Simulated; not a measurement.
# Ga2SiS: further runs on a relaxed guess, part 2 of 2

The task, for Ga2SiS: see whether it has a gap, which orbitals make up the states near it and how charge is shared, tighten the relaxation, compute its phonons and get the carriers' masses.

DFT PBE, scalar-relativistic, plane waves, PAW.

## Step 5: Linear response at Γ

input.yaml

```yaml
crystal:
  lattice:
    - [4.0750756677, 0.0, 0.0]
    - [0.0, 4.0750756677, 0.0]
    - [0.0, 0.0, 5.393674323]
  atoms:
    - { symbol: Ga, position: [0.0, 0.5, 0.230475402] }
    - { symbol: Ga, position: [0.5, 0.0, 0.769524598] }
    - { symbol: Si, position: [0.0, 0.0, 0.0] }
    - { symbol: S, position: [0.5, 0.5, 0.5] }
basis:
  ecutwfc: 420
kpoints:
  mp_grid: { grid: [10, 10, 8] }
hamiltonian:
  xc: pbe
scf:
  occupations: { method: fixed }
output:
  eigenvalues: true
phonons:
  method: dfpt
  dielectric: true
  rigid_motions: translations
  eigenvectors: true
```

Command:

```console
$ dft run input.yaml --threads 1 --pin off --max-ram 2560MiB --backend cpu --events-out ev --progress --plain --runs-dir out
```

The program printed:

```text
Warning: RAYON_NUM_THREADS=1 ignored (pool sized by the plan → 1); use --threads N
Engine: dft, x86_64-unknown-linux-gnu
Pseudopotentials: kind: paw
Pseudopotential: Ga, paw, valence charge 13, recommended cutoff 420 eV (normal), Ga.paw
Pseudopotential: Si, paw, valence charge 4, recommended cutoff 420 eV (normal), Si.paw
Pseudopotential: S, paw, valence charge 6, recommended cutoff 420 eV (normal), S.paw
Functional definition: PBE
  parameter kappa = 0.804
  parameter beta = 0.06672455060314922
  exchange = pbe_x(kappa = kappa, mu = beta*pi^2/3)
  correlation = pbe_c(beta = beta)
Crystal: 4 atoms, lattice volume = 89.569 Å³
Basis set: ecut = 420 eV, 1771 PW (Γ), exchange–correlation on 60×60×80 points (8 copies of the dense FFT grid, shifted against one another)
Bands: 22, of which v1, the nominal top of the filled ones, is band 18 counted from 1 (17 counted from 0)
Symmetry: 8 space group operations
k-points: 404 of 800 (irreducible under 1 space group operation, time reversal used)
Non-local potential: Ga, projectors of the file, l = 0: 2, l = 1: 2, l = 2: 3, l = 3: 1
Non-local potential: Si, projectors of the file, l = 0: 2, l = 1: 2, l = 2: 2
Non-local potential: S, projectors of the file, l = 0: 2, l = 1: 2, l = 2: 2
PAW form: soft (Blöchl's): semilocal exchange-correlation on the pseudo side does not see the compensation charge
PAW one-centre angular grid: Ga, 590 points (default); XC on 64 Gauss nodes
PAW one-centre angular grid: Si, 110 points (default); XC on 64 Gauss nodes
PAW one-centre angular grid: S, 110 points (default); XC on 64 Gauss nodes
Initial density: superposition of atomic densities (neutral atoms: chi_scale 0, normalization atom), corrected by the library's trained network
Initial wavefunctions: pseudopotential atomic-orbital guess
Functional: x = pbe(κ = 0.804, μ = 0.2195149727645171), c = pbe(β = 0.06672455060314922)
SCF iter   1: F=—  HF=-9104.895232 eV  |F-HF|=—  |Δ(HF+E_count)|=         —  Δρ=1.95e-3  dr2=1.11e-2  ethr=1.77e-3  ⟨swp⟩=4.9  Hψ=36447  notcnv=0  defer=723
preconditioner: auto → Resta (q_TF=auto, 2.344 Å⁻¹)  ε∞=4.0  [insulator: Δε(μ)=0.394 eV  Ē_g=13.548 eV  n_scr=20 (ndim 8)  ℏωp=23.5 eV  f_vac=0.018  ε∞_Penn≈4.0]
SCF iter   2: F=—  HF=-9104.890906 eV  |F-HF|=—  |Δ(HF+E_count)|=   4.33e-3  Δρ=9.98e-4  dr2=2.08e-3  ethr=3.08e-5  ⟨swp⟩=3.2  Hψ=20038  notcnv=0  defer=803
SCF iter   3: F=—  HF=-9104.890612 eV  |F-HF|=—  |Δ(HF+E_count)|=   2.93e-4  Δρ=5.02e-4  dr2=1.84e-4  ethr=5.79e-6  ⟨swp⟩=2.3  Hψ=17116  notcnv=0  defer=803
SCF iter   4: F=—  HF=-9104.890466 eV  |F-HF|=—  |Δ(HF+E_count)|=   1.47e-4  Δρ=2.07e-4  dr2=5.12e-5  ethr=5.11e-7  ⟨swp⟩=2.2  Hψ=15845  notcnv=0  defer=787
SCF iter   5: F=—  HF=-9104.890485 eV  |F-HF|=—  |Δ(HF+E_count)|=   1.96e-5  Δρ=6.54e-5  dr2=5.36e-6  ethr=1.42e-7  ⟨swp⟩=2.5  Hψ=14262  notcnv=0  defer=4
SCF iter   6: F=—  HF=-9104.890490 eV  |F-HF|=—  |Δ(HF+E_count)|=   4.58e-6  Δρ=1.62e-5  dr2=2.13e-7  ethr=1.49e-8  ⟨swp⟩=2.0  Hψ=16160  notcnv=0
SCF iter   7: F=—  HF=-9104.890487 eV  |F-HF|=—  |Δ(HF+E_count)|=   3.30e-6  Δρ=3.22e-6  dr2=8.25e-9  ethr=5.91e-10  ⟨swp⟩=2.0  Hψ=16160  notcnv=0
SCF iter   8: F=—  HF=-9104.890487 eV  |F-HF|=—  |Δ(HF+E_count)|=   7.69e-9  Δρ=5.59e-7  dr2=4.73e-10  ethr=2.29e-11  ⟨swp⟩=2.1  Hψ=15232  notcnv=0
SCF iter   9: F=-9104.890487 eV  HF=-9104.890487 eV  |F-HF|=2.91e-11  |Δ(HF+E_count)|=  4.75e-10  Δρ=1.67e-7  dr2=4.19e-11  ethr=1.00e-12  ⟨swp⟩=7.3  Hψ=50955  notcnv=0
SCF 1 converged in 9 iterations: F = -9104.890487 eV  dr2 = 4.19e-11
NSCF: frozen V_eff on 8 k-points
DFPT response loops at Γ: preconditioner auto → Resta (q_TF=auto, 2.344 Å⁻¹)  ε∞=13.2 (no band partly filled); β = 1.00, the filter's whole step (`scf.mixing.beta` (0.50) is not read by the response loops at its default; to damp them type it under 1.00, their step now; it binds the ground state too); Broyden in place of MSR1
the response loops of the zone centre start from zero, take more passes and end by a threshold: the memory limit or budget leaves too little room for the subspace of the ground state's own states beside the solves, or none could be made (phonons.method)
```

Wall time 17 min (1 thread of Intel Xeon at 2.50GHz (Skylake/Cascade Lake), shared host).

The run hit its time limit, so its numbers aren't used.

## Step 6: Seeking the band edges over the whole zone

input.yaml

```yaml
crystal:
  lattice:
    - [4.0752435439, 0.0, 0.0]
    - [0.0, 4.0752435439, 0.0]
    - [0.0, 0.0, 5.3939575561]
  atoms:
    - { symbol: Ga, position: [0.0, 0.5, 0.2304802266] }
    - { symbol: Ga, position: [0.5, 0.0, 0.7695197734] }
    - { symbol: Si, position: [0.0, 0.0, 0.0] }
    - { symbol: S, position: [0.5, 0.5, 0.5] }
basis:
  ecutwfc: 420
kpoints:
  mp_grid: { grid: [10, 10, 8] }
  band_path: { path: [VBM, CBM], npoints: 2 }
hamiltonian:
  xc: pbe
scf:
  occupations: { method: gaussian, width: 0.02 }
output:
  forces: false
  stress: false
  eigenvalues: true
checkpoint:
  read: start.run
  write: ck
  compress: false
  write_wavefunctions: false
  write_every: 100000
```

Command:

```console
$ dft run input.yaml --threads 1 --pin off --max-ram 2560MiB --backend cpu --events-out ev --progress --plain --runs-dir out
```

The program printed, shortened:

```text
[...]
SCF converged after 3 iterations
Free energy (F): -9104.890512 eV
[...]
E sigma→0 (E₀):  -9104.890512 eV
Fermi energy:    6.245560 eV
[...]
--- Band table (eV; the first three rows and the last of 105) ---
  k-point 0: bands = ["-8.7222", "-8.6124", "-8.6124", "-8.6000", "-8.5261", "-8.5239", "-8.5239", "-8.5118", "-8.4890", "-8.4673", "-7.4388", "-2.5916", "-0.3228", "2.6108", "2.6108", "5.2753", "6.0723", "6.0723", "6.4861", "8.0047", "8.3959", "9.6398"]
[...]
```

Wall time 49 s (1 thread of Intel Xeon at 2.50GHz (Skylake/Cascade Lake), shared host); peak memory 0.45 GiB.

start.run is the saved state of the run that this one goes on from.

## Step 7: Levels beside the edges

Edit input.yaml of step 6 so:

```diff
@@ -14,3 +14,2 @@
   mp_grid: { grid: [10, 10, 8] }
-  band_path: { path: [VBM, CBM], npoints: 2 }
 hamiltonian:
@@ -23,2 +22,35 @@
   eigenvalues: true
+  eigenstates:
+    kpoints:
+      - [0.0, 0.0, 0.0]
+      - [0.012971903, 0.0, 0.0]
+      - [-0.012971903, 0.0, 0.0]
+      - [0.0, 0.012971903, 0.0]
+      - [0.0, -0.012971903, 0.0]
+      - [0.0, 0.0, 0.0171695]
+      - [0.0, 0.0, -0.0171695]
+      - [0.009172521, 0.009172521, 0.0]
+      - [-0.009172521, -0.009172521, 0.0]
+      - [0.009172521, 0.0, 0.01214067]
+      - [-0.009172521, 0.0, -0.01214067]
+      - [0.0, 0.009172521, 0.01214067]
+      - [0.0, -0.009172521, -0.01214067]
+      - [0.007489332, 0.007489332, 0.009912816]
+      - [-0.007489332, -0.007489332, -0.009912816]
+      - [0.0, 0.5, 0.5]
+      - [0.012971903, 0.5, 0.5]
+      - [-0.012971903, 0.5, 0.5]
+      - [0.0, 0.512971903, 0.5]
+      - [0.0, 0.487028097, 0.5]
+      - [0.0, 0.5, 0.5171695]
+      - [0.0, 0.5, 0.4828305]
+      - [0.009172521, 0.509172521, 0.5]
+      - [-0.009172521, 0.490827479, 0.5]
+      - [0.009172521, 0.5, 0.51214067]
+      - [-0.009172521, 0.5, 0.48785933]
+      - [0.0, 0.509172521, 0.51214067]
+      - [0.0, 0.490827479, 0.48785933]
+      - [0.007489332, 0.507489332, 0.509912816]
+      - [-0.007489332, 0.492510668, 0.490087184]
+    e_range: [-1.846506, 1.846506]
 checkpoint:
```

Command:

```console
$ dft run input.yaml --threads 1 --pin off --max-ram 2560MiB --backend cpu --events-out ev --progress --plain --runs-dir out
```

The program printed, shortened:

```text
[...]
NSCF: frozen V_eff on 30 k-points
SCF converged after 3 iterations
Free energy (F): -9104.890512 eV
[...]
E sigma→0 (E₀):  -9104.890512 eV
Fermi energy:    6.245560 eV
[...]
--- Band table (eV; the first three rows and the last of 105) ---
  k-point 0: bands = ["-8.7222", "-8.6124", "-8.6124", "-8.6000", "-8.5261", "-8.5239", "-8.5239", "-8.5118", "-8.4890", "-8.4673", "-7.4388", "-2.5916", "-0.3228", "2.6108", "2.6108", "5.2753", "6.0723", "6.0723", "6.4861", "8.0047", "8.3959", "9.6398"]
[...]
```

Run time: 32 s. Hardware: 1 thread of Intel Xeon at 2.50GHz (Skylake/Cascade Lake), shared host; peak memory 0.45 GiB.

The search puts the valence top at k = (0.000, 0.000, 0.000) and the conduction bottom at (0.000, 0.500, 0.500), 0.35 eV apart.

Curvature masses (electron masses; step 0.02 1/Å; n/a where the band is flat or the point is no extremum):

| carrier | band | x | y | z | [110] | [101] | [011] | [111] |
| --- | --- | --- | --- | --- | --- | --- | --- | --- |
| hole | 18 | 5.03 | 5.03 | 0.55 | 0.43 | 0.99 | 0.99 | 0.47 |
| hole | 17 | 0.07 | 0.07 | 0.55 | 0.08 | 0.12 | 0.12 | 0.11 |
| electron | 19 | 0.20 | 0.21 | 0.23 | 0.20 | 0.21 | 0.22 | 0.21 |

Spin-orbit coupling is left out. With atoms this heavy it can split or remix the bands at the edges, so these masses can change.

## Step 8: What came out

The summary covers parts 1 to 2.

| quantity | value |
| --- | --- |
| gap | 0.35 eV, indirect on the path |
| Bader charges | Ga +0.55, Si -0.22, S -0.89 e |
| gap over the zone | 0.35 eV, indirect |
| valence top, conduction bottom (fractional k) | (0.000, 0.000, 0.000), (0.000, 0.500, 0.500) |
| hole masses | 0.07 to 5.03 m0 along the directions sampled |
| electron masses | 0.20 to 0.23 m0 along the directions sampled |

The gap is 0.35 eV, with the valence top at Γ and the conduction bottom at R on the path. Of the projected weight, the top eV of the valence band is Si 3p (51 %) and Ga 4p (32 %), and the lowest eV of the conduction band Ga 4p (47 %) and Ga 4s (24 %). By Bader's charges (0.9 e at most) the bonding is polar. The curvatures give 0.20 to 0.23 m0 for electrons and 0.07 to 5.03 m0 for holes. These cover the sampled directions only.
